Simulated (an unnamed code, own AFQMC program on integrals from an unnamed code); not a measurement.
# The selenium atom (triplet): quantum Monte Carlo beside coupled cluster, def2-TZVP

Aim: compute the selenium atom (triplet) with auxiliary-field quantum Monte Carlo on the same integrals as coupled cluster, and set the energies side by side.

Program: unnamed code, Gaussian basis, and an in-house AFQMC program on its integrals; all values are calculated. Level of theory: def2-TZVP, frozen cores. These are calculated values, not measurements.

To be run: Full CI; PBE (unrestricted); r2SCAN (unrestricted); PBE0 (unrestricted); B3LYP (unrestricted); wB97M-V (unrestricted); CCSD(T) on UHF; B2PLYP (unrestricted); Full CI; Full CI (quintet); CCSDT(Q) on UHF; CCSDTQ on UHF; Phaseless AFQMC, CISD trial on UHF; Phaseless AFQMC, single-determinant trial on UHF; Free-projection AFQMC, CISD trial on UHF.

### Step 1. The atom

A free atom, in its lowest state of this spin that the program finds. No spin-orbit coupling is included. The filled d shell of Se may be among the frozen orbitals whatever the setting's name suggests; the logs give the count.

1 atom, charge 0, spin multiplicity 3.

### Step 2. Full CI

Input file in.yaml:

```yaml
crystal:
  periodic: [false, false, false]
  atoms:
    - {symbol: Se, position_ang: [0.000000, 0.000000, 0.000000]}
basis:
  gaussian: {orbitals: def2-TZVP}
magnetization: {spin_polarized: false, initial_magnetization: 2}
correlation: {method: fci, electrons: outside_noble_gas}
```

On the command line:

```bash
$ dft run in.yaml --threads 1 --pin off --events-out ev --progress --plain --max-ram 15360MiB --backend cuda --devices 0, --max-vram 18GiB
```

The program printed:

```text
Functional definition: HF
  name "HF"
  cite "Fock, Z. Phys. 61, 126 (1930) doi:10.1007/BF01340294"
  parent pbe
  exchange = exact_x
  correlation = 0
435 factors; integrals over basis functions are off by at most 4.7e-8 eV
mean field evaluation 1: about -65302.3123 eV, gradient 4.8e0 eV
mean field evaluation 2: about -65302.3124 eV, gradient 4.8e0 eV
mean field evaluation 4: about -65302.4866 eV, gradient 7.0e-1 eV
mean field evaluation 8: about -65302.4878 eV, gradient 2.3e-5 eV
mean field evaluation 16: about -65302.4870 eV, gradient 1.2e-1 eV
mean field evaluation 32: about -65302.4875 eV, gradient 1.8e-1 eV
mean field -65302.48784503 eV, -2399.8221646888 hartree, gradient 5.5e-7 eV, S^2 2.000000; 3 other end points of the search recorded, 0 dependent functions left out
mean field evaluation 64: about -65302.6246 eV, gradient 4.0e-3 eV
14 core orbitals not correlated: weight in the atoms' cores, before any rotation towards them, 1.000 or more for the frozen orbitals, at most 0.000 for the correlated occupied ones
reference -65302.48784503 eV, -2399.8221646888 hartree; 4, 2 occupied and 30, 32 virtual orbitals, 435 factors
state -65305.97573058 eV, -2399.9503421184 hartree
Total energy: -65305.97573058 eV, -2399.9503421184 hartree
```

Wall time 30 s (1 × NVIDIA H100 80GB HBM3 with 1 thread of AMD EPYC 7R13 (Zen 3), shared host); peak host memory 1.6 GiB.

From the report: 4,476,032 determinants, symmetry B3g.

### Step 3. PBE (unrestricted)

Input file in.yaml:

```yaml
crystal:
  periodic: [false, false, false]
  atoms:
    - {symbol: Se, position_ang: [0.000000, 0.000000, 0.000000]}
basis:
  gaussian: {orbitals: def2-TZVP}
magnetization: {spin_polarized: true, initial_magnetization: 2}
hamiltonian: {xc: {name: PBE}}
output: {orbitals: {seedname: orbitals}}
```

On the command line:

```bash
$ dft run in.yaml --threads 1 --pin off --events-out ev --progress --plain --max-ram 5120MiB --backend cpu
```

The program printed:

```text
Functional definition: PBE
  name "PBE"
  cite "Perdew, Burke & Ernzerhof, Phys. Rev. Lett. 77, 3865 (1996) doi:10.1103/PhysRevLett.77.3865"
  parent pbe
  parameter kappa = 0.804
  parameter beta = 0.06672455060314922
  exchange = pbe_x(kappa = kappa, mu = beta*pi^2/3)
  correlation = pbe_c(beta = beta)
387 factors; their error is unknown
mean field evaluation 1: about -65337.8082 eV, gradient 7.2e0 eV
mean field evaluation 2: about -65337.9394 eV, gradient 3.9e0 eV
mean field evaluation 4: about -65337.9641 eV, gradient 2.1e-1 eV
mean field evaluation 8: about -65337.9367 eV, gradient 2.5e-3 eV
mean field evaluation 16: about -65337.9378 eV, gradient 1.9e-4 eV
mean field evaluation 32: about -65337.9372 eV, gradient 7.6e-4 eV
mean field -65337.93667269 eV, -2401.1248850772 hartree, gradient 1.6e-6 eV, S^2 2.002593; 3 other end points of the search recorded, 0 dependent functions left out
reference -65337.93669467 eV, -2401.1248858848 hartree; 18, 16 occupied and 30, 32 virtual orbitals, 387 factors
Total energy: -65337.93669467 eV, -2401.1248858848 hartree
```

Run time: 0.99 s. Hardware: 1 thread of AMD EPYC 7R13 (Zen 3), shared host; peak memory 1.6 GiB.

From the report: ⟨S²⟩ of the determinant 2.003 (pure triplet: 2.00).

### Step 4. r2SCAN (unrestricted)

in.yaml: that of step 3 with these lines changed.

```diff
@@ -7,3 +7,2 @@
 magnetization: {spin_polarized: true, initial_magnetization: 2}
-hamiltonian: {xc: {name: PBE}}
-output: {orbitals: {seedname: orbitals}}
+hamiltonian: {xc: {name: r2SCAN}}
```

The command is unchanged.

The program printed (excerpt; [...] marks lines left out):

```text
Functional definition: r2SCAN
  name "r2SCAN"
  cite "Furness, Kaplan, Ning, Perdew & Sun, J. Phys. Chem. Lett. 11, 8208 (2020) doi:10.1021/acs.jpclett.0c02405"
  cite "Furness, Kaplan, Ning, Perdew & Sun, J. Phys. Chem. Lett. 11, 9248 (2020) doi:10.1021/acs.jpclett.0c03077"
  parent r2scan
[...]
387 factors; their error is unknown
[...]
mean field -65347.47072662 eV, -2401.4752550966 hartree, gradient 5.3e-5 eV, S^2 2.004885; 2 other end points of the search recorded, 0 dependent functions left out
reference -65347.47073432 eV, -2401.4752553799 hartree; 18, 16 occupied and 30, 32 virtual orbitals, 387 factors
Total energy: -65347.47073432 eV, -2401.4752553799 hartree
```

Wall time 1.8 s (1 thread of AMD EPYC 7R13 (Zen 3), shared host); peak memory 1.6 GiB.

From the report: ⟨S²⟩ of the determinant 2.005 (pure triplet: 2.00).

### Step 5. PBE0 (unrestricted)

in.yaml: that of step 4 with these lines changed.

```diff
@@ -7,2 +7,3 @@
 magnetization: {spin_polarized: true, initial_magnetization: 2}
-hamiltonian: {xc: {name: r2SCAN}}
+hamiltonian: {xc: {name: PBE0}}
+output: {orbitals: {seedname: orbitals}}
```

The command is unchanged.

The program printed:

```text
Functional definition: PBE0
  name "PBE0"
  cite "Adamo & Barone, J. Chem. Phys. 110, 6158 (1999) doi:10.1063/1.478522"
  cite "Perdew, Burke & Ernzerhof, Phys. Rev. Lett. 77, 3865 (1996) doi:10.1103/PhysRevLett.77.3865"
  parent pbe
  parameter a = 0.25
  parameter kappa = 0.804
  parameter beta = 0.06672455060314922
  exchange = (1 - a)*pbe_x(kappa = kappa, mu = beta*pi^2/3) + a*exact_x
  correlation = pbe_c(beta = beta)
322 factors; integrals over basis functions are off by at most 1.6e-4 eV
mean field evaluation 1: about -65340.0115 eV, gradient 4.9e0 eV
mean field evaluation 2: about -65340.1108 eV, gradient 1.7e0 eV
mean field evaluation 4: about -65340.1160 eV, gradient 5.4e-1 eV
mean field evaluation 8: about -65340.1181 eV, gradient 1.9e-3 eV
mean field -65340.11805328 eV, -2401.2050493353 hartree, gradient 1.1e-5 eV, S^2 2.003670; 0 other end points of the search recorded, 0 dependent functions left out
reference -65340.11806997 eV, -2401.2050499486 hartree; 18, 16 occupied and 30, 32 virtual orbitals, 322 factors
Total energy: -65340.11806997 eV, -2401.2050499486 hartree
```

Run time: 0.6 s. Hardware: 1 thread of AMD EPYC 7R13 (Zen 3), shared host; peak memory 1.6 GiB.

From the report: ⟨S²⟩ of the determinant 2.004 (pure triplet: 2.00).

### Step 6. B3LYP (unrestricted)

in.yaml: that of step 5 with these lines changed.

```diff
@@ -7,3 +7,2 @@
 magnetization: {spin_polarized: true, initial_magnetization: 2}
-hamiltonian: {xc: {name: PBE0}}
-output: {orbitals: {seedname: orbitals}}
+hamiltonian: {xc: {name: B3LYP}}
```

Launched as before.

The program printed (excerpt; [...] marks lines left out):

```text
Functional definition: B3LYP
  name "B3LYP"
  cite "Stephens, Devlin, Chabalowski & Frisch, J. Phys. Chem. 98, 11623 (1994) doi:10.1021/j100096a001"
  cite "Becke, Phys. Rev. A 38, 3098 (1988) doi:10.1103/PhysRevA.38.3098"
  cite "Lee, Yang & Parr, Phys. Rev. B 37, 785 (1988) doi:10.1103/PhysRevB.37.785"
  cite "Vosko, Wilk & Nusair, Can. J. Phys. 58, 1200 (1980) doi:10.1139/p80-159"
[...]
322 factors; integrals over basis functions are off by at most 1.6e-4 eV
[...]
mean field -65348.84185665 eV, -2401.5256431960 hartree, gradient 8.9e-5 eV, S^2 2.002597; 0 other end points of the search recorded, 0 dependent functions left out
reference -65348.84199907 eV, -2401.5256484299 hartree; 18, 16 occupied and 30, 32 virtual orbitals, 322 factors
Total energy: -65348.84199907 eV, -2401.5256484299 hartree
```

Wall time 0.63 s (1 thread of AMD EPYC 7R13 (Zen 3), shared host); peak memory 1.6 GiB.

From the report: ⟨S²⟩ of the determinant 2.003 (pure triplet: 2.00).

### Step 7. wB97M-V (unrestricted)

in.yaml: that of step 6 with these lines changed.

```diff
@@ -7,2 +7,3 @@
 magnetization: {spin_polarized: true, initial_magnetization: 2}
-hamiltonian: {xc: {name: B3LYP}}
+hamiltonian: {xc: {name: wB97M-V}}
+output: {orbitals: {seedname: orbitals}}
```

The command is unchanged.

The program printed (excerpt; [...] marks lines left out):

```text
Functional definition: wB97M-V
  name "wB97M-V"
  cite "Mardirossian & Head-Gordon, J. Chem. Phys. 144, 214110 (2016) doi:10.1063/1.4952647"
  cite "Becke, J. Chem. Phys. 107, 8554 (1997) doi:10.1063/1.475007"
  cite "Vydrov & Van Voorhis, J. Chem. Phys. 133, 244103 (2010) doi:10.1063/1.3521275"
  # Of w^i u^j: cxij and so on, Table III.
[...]
  gx(w, u) = 1 - cx + cx01*u + cx10*w
  gss(w, u) = css00 + css04*u^4 + css10*w + css20*w^2 + css43*w^4*u^3
  gos(w, u) = cos00 + cos10*w + (cos20 + cos21*u)*w^2 + (cos60 + cos61*u)*w^6
[...]
      + integral(e_c_pw_mod_opposite_spin*gos(b97_w_opposite, b97_u_opposite)) + vv10(b, c)
322 factors; integrals over basis functions are off by at most 1.6e-4 eV
60 factors; integrals over basis functions are off by at most 1.0e-4 eV
[...]
mean field -65344.27812513 eV, -2401.3579291559 hartree, gradient 2.7e-5 eV, S^2 2.002819; 0 other end points of the search recorded, 0 dependent functions left out
reference -65344.27814859 eV, -2401.3579300180 hartree; 18, 16 occupied and 30, 32 virtual orbitals, 322 factors
Total energy: -65344.27814859 eV, -2401.3579300180 hartree
```

Wall time 2 s (1 thread of AMD EPYC 7R13 (Zen 3), shared host); peak memory 1.6 GiB.

From the report: ⟨S²⟩ of the determinant 2.003 (pure triplet: 2.00).

### Step 8. CCSD(T) on UHF

in.yaml: that of step 7 with these lines changed.

```diff
@@ -7,3 +7,2 @@
 magnetization: {spin_polarized: true, initial_magnetization: 2}
-hamiltonian: {xc: {name: wB97M-V}}
-output: {orbitals: {seedname: orbitals}}
+correlation: {method: ccsd_t, electrons: outside_noble_gas, hamiltonian_folder: ham}
```

On the command line:

```bash
$ dft run in.yaml --threads 1 --pin off --events-out ev --progress --plain --max-ram 15360MiB --backend cuda --devices 0, --max-vram 18GiB
```

The program printed (excerpt; [...] marks lines left out):

```text
Functional definition: HF
  name "HF"
  cite "Fock, Z. Phys. 61, 126 (1930) doi:10.1007/BF01340294"
  parent pbe
[...]
322 factors; integrals over basis functions are off by at most 1.6e-4 eV
[...]
mean field -65302.62461849 eV, -2399.8271910208 hartree, gradient 3.3e-6 eV, S^2 2.010209; 4 other end points of the search recorded, 0 dependent functions left out
14 core orbitals not correlated: weight in the atoms' cores, before any rotation towards them, 1.000 or more for the frozen orbitals, at most 0.000 for the correlated occupied ones
reference -65302.62461849 eV, -2399.8271910208 hartree; 4, 2 occupied and 30, 32 virtual orbitals, 322 factors
second order -2.72431937 eV of doubles, -0.00000000 eV of singles
cycle   1  -3.12108334 eV  change   -4.0e-1 eV  update   4.2e-2
[...]
cycle   8  -3.24108316 eV  change    4.8e-7 eV  update   1.9e-6
perturbative correction -0.09991965 eV, -0.0036719794 hartree
Total energy: -65305.96562130 eV, -2399.9499706093 hartree
```

Wall time 6.5 s (1 × NVIDIA H100 80GB HBM3 with 1 thread of AMD EPYC 7R13 (Zen 3), shared host); peak host memory 1.6 GiB.

From the report: ⟨S²⟩ of the determinant 2.010 (pure triplet: 2.00); correlation -3.3410 eV; T1 0.008; largest double amplitude 0.05.

This run also writes the integrals to the folder ham.

### Step 9. B2PLYP (unrestricted)

Input file in.yaml:

```yaml
crystal:
  periodic: [false, false, false]
  atoms:
    - {symbol: Se, position_ang: [0.000000, 0.000000, 0.000000]}
basis:
  gaussian: {orbitals: def2-TZVP}
magnetization: {spin_polarized: true, initial_magnetization: 2}
hamiltonian: {xc: {name: B2PLYP}}
correlation: {electrons: outside_noble_gas}
```

On the command line:

```bash
$ dft run in.yaml --threads 1 --pin off --events-out ev --progress --plain --max-ram 5120MiB --backend cpu
```

The program printed (excerpt; [...] marks lines left out):

```text
Functional definition: B2PLYP
  name "B2PLYP"
  cite "Grimme, J. Chem. Phys. 124, 034108 (2006) doi:10.1063/1.2148954"
  cite "Becke, Phys. Rev. A 38, 3098 (1988) doi:10.1103/PhysRevA.38.3098"
  cite "Lee, Yang & Parr, Phys. Rev. B 37, 785 (1988) doi:10.1103/PhysRevB.37.785"
[...]
322 factors; integrals over basis functions are off by at most 1.6e-4 eV
[...]
mean field -65335.75414117 eV, -2401.0446785231 hartree, gradient 2.6e-6 eV, S^2 2.004700; 0 other end points of the search recorded, 0 dependent functions left out
14 core orbitals not correlated: weight in the atoms' cores, before any rotation towards them, 1.000 or more for the frozen orbitals, at most 0.000 for the correlated occupied ones
reference -65335.75423208 eV, -2401.0446818641 hartree; 4, 2 occupied and 30, 32 virtual orbitals, 322 factors
second order -3.34148072 eV of doubles, -0.00000000 eV of singles
Total energy: -65336.65643187 eV, -2401.0778370950 hartree
```

Wall time 0.63 s (1 thread of AMD EPYC 7R13 (Zen 3), shared host); peak memory 1.6 GiB.

From the report: ⟨S²⟩ of the determinant 2.005 (pure triplet: 2.00).

### Step 10. Full CI

Input file in.yaml:

```yaml
hamiltonian:
  integrals:
    folder: ../ham
correlation: {method: fci}
```

On the command line:

```bash
$ dft run in.yaml --threads 1 --pin off --events-out ev --progress --plain --max-ram 15360MiB --backend cuda --devices 0, --max-vram 18GiB
```

The program printed:

```text
Functional definition: HF
  name "HF"
  cite "Fock, Z. Phys. 61, 126 (1930) doi:10.1007/BF01340294"
  parent pbe
  exchange = exact_x
  correlation = 0
reference -65302.62461849 eV, -2399.8271910208 hartree; 4, 2 occupied and 30, 32 virtual orbitals, 322 factors
state -65305.98481308 eV, -2399.9506758945 hartree
Total energy: -65305.98481308 eV, -2399.9506758945 hartree
```

It took 38 s on 1 × NVIDIA H100 80GB HBM3 with 1 thread of AMD EPYC 7R13 (Zen 3), shared host; peak host memory 1.6 GiB.

From the report: 3,253,206 determinants.

### Step 11. Full CI (quintet)

Input file in.yaml:

```yaml
crystal:
  periodic: [false, false, false]
  atoms:
    - {symbol: Se, position_ang: [0.000000, 0.000000, 0.000000]}
basis:
  gaussian: {orbitals: def2-TZVP}
magnetization: {spin_polarized: false, initial_magnetization: 4}
correlation: {method: fci, electrons: outside_noble_gas}
```

Launched as before.

The program printed (excerpt; [...] marks lines left out):

```text
Functional definition: HF
  name "HF"
  cite "Fock, Z. Phys. 61, 126 (1930) doi:10.1007/BF01340294"
  parent pbe
[...]
435 factors; integrals over basis functions are off by at most 4.7e-8 eV
[...]
mean field -65292.53763583 eV, -2399.4565012450 hartree, gradient 2.1e-6 eV, S^2 6.000000; 19 other end points of the search recorded, 0 dependent functions left out
[...]
determinant -65292.53763583 eV, -2399.4565012450 hartree, with singles and doubles -65295.12172100 eV, -2399.5514646235 hartree
determinant -65292.53192475 eV, -2399.4562913668 hartree, with singles and doubles -65295.12323027 eV, -2399.5515200882 hartree
determinant -65292.23716330 eV, -2399.4454590835 hartree, with singles and doubles -65294.98316854 eV, -2399.5463729147 hartree
determinant -65292.53763583 eV, -2399.4565012450 hartree, with singles and doubles -65295.13463296 eV, -2399.5519391294 hartree
determinant -65292.53192475 eV, -2399.4562913668 hartree, with singles and doubles -65295.13466790 eV, -2399.5519404135 hartree
determinant -65292.23716330 eV, -2399.4454590835 hartree, with singles and doubles -65294.99267363 eV, -2399.5467222201 hartree
14 core orbitals not correlated: weight in the atoms' cores, before any rotation towards them, 1.000 or more for the frozen orbitals, at most 0.000 for the correlated occupied ones
reference -65292.53763583 eV, -2399.4565012450 hartree; 5, 1 occupied and 29, 33 virtual orbitals, 435 factors
state -65295.21904232 eV, -2399.5550411163 hartree
14 core orbitals not correlated: weight in the atoms' cores, before any rotation towards them, 1.000 or more for the frozen orbitals, at most 0.000 for the correlated occupied ones
state -65295.21906467 eV, -2399.5550419375 hartree
Total energy: -65295.21906467 eV, -2399.5550419375 hartree
```

Wall time 86 s (1 × NVIDIA H100 80GB HBM3 with 1 thread of AMD EPYC 7R13 (Zen 3), shared host); peak host memory 1.6 GiB.

From the report: 1,181,808 determinants, symmetry B1u.

### Step 12. CCSDT(Q) on UHF

Input file in.yaml:

```yaml
crystal:
  periodic: [false, false, false]
  atoms:
    - {symbol: Se, position_ang: [0.000000, 0.000000, 0.000000]}
basis:
  gaussian: {orbitals: def2-TZVP}
magnetization: {spin_polarized: true, initial_magnetization: 2}
correlation: {method: ccsdt_q, electrons: outside_noble_gas}
```

The command is unchanged.

The program printed (excerpt; [...] marks lines left out):

```text
Functional definition: HF
  name "HF"
  cite "Fock, Z. Phys. 61, 126 (1930) doi:10.1007/BF01340294"
  parent pbe
[...]
435 factors; integrals over basis functions are off by at most 4.7e-8 eV
[...]
mean field -65302.62461994 eV, -2399.8271910741 hartree, gradient 3.3e-6 eV, S^2 2.010209; 5 other end points of the search recorded, 0 dependent functions left out
14 core orbitals not correlated: weight in the atoms' cores, before any rotation towards them, 1.000 or more for the frozen orbitals, at most 0.000 for the correlated occupied ones
reference -65302.62461994 eV, -2399.8271910741 hartree; 4, 2 occupied and 30, 32 virtual orbitals, 435 factors
second order -2.72433734 eV of doubles, -0.00000000 eV of singles
cycle   1  -3.12109880 eV  change   -4.0e-1 eV  update   4.9e-2
[...]
cycle  11  -3.35762736 eV  change    4.7e-7 eV  update   2.7e-7
perturbative correction -0.00227272 eV, -0.0000835210 hartree
Total energy: -65305.98452002 eV, -2399.9506651247 hartree
```

It took 5.5 s on 1 × NVIDIA H100 80GB HBM3 with 1 thread of AMD EPYC 7R13 (Zen 3), shared host; peak host memory 1.6 GiB.

From the report: ⟨S²⟩ of the determinant 2.010 (pure triplet: 2.00); correlation -3.3599 eV; T1 0.008; largest double amplitude 0.05.

### Step 13. CCSDTQ on UHF

in.yaml: that of step 12 with these lines changed.

```diff
@@ -7,2 +7,2 @@
 magnetization: {spin_polarized: true, initial_magnetization: 2}
-correlation: {method: ccsdt_q, electrons: outside_noble_gas}
+correlation: {method: ccsdtq, electrons: outside_noble_gas}
```

The command is unchanged.

The program printed (excerpt; [...] marks lines left out):

```text
Functional definition: HF
  name "HF"
  cite "Fock, Z. Phys. 61, 126 (1930) doi:10.1007/BF01340294"
  parent pbe
[...]
435 factors; integrals over basis functions are off by at most 4.7e-8 eV
[...]
mean field -65302.62461994 eV, -2399.8271910741 hartree, gradient 3.3e-6 eV, S^2 2.010209; 5 other end points of the search recorded, 0 dependent functions left out
14 core orbitals not correlated: weight in the atoms' cores, before any rotation towards them, 1.000 or more for the frozen orbitals, at most 0.000 for the correlated occupied ones
reference -65302.62461994 eV, -2399.8271910741 hartree; 4, 2 occupied and 30, 32 virtual orbitals, 435 factors
second order -2.72433734 eV of doubles, -0.00000000 eV of singles
cycle   1  -3.12109880 eV  change   -4.0e-1 eV  update   4.9e-2
[...]
cycle  11  -3.36015379 eV  change    2.0e-7 eV  update   6.7e-7
Total energy: -65305.98477373 eV, -2399.9506744483 hartree
```

It took 8.5 s on 1 × NVIDIA H100 80GB HBM3 with 1 thread of AMD EPYC 7R13 (Zen 3), shared host; peak host memory 1.6 GiB.

From the report: ⟨S²⟩ of the determinant 2.010 (pure triplet: 2.00); correlation -3.3602 eV; T1 0.008; largest double amplitude 0.05.

(Part 1 of 2 ends here.)
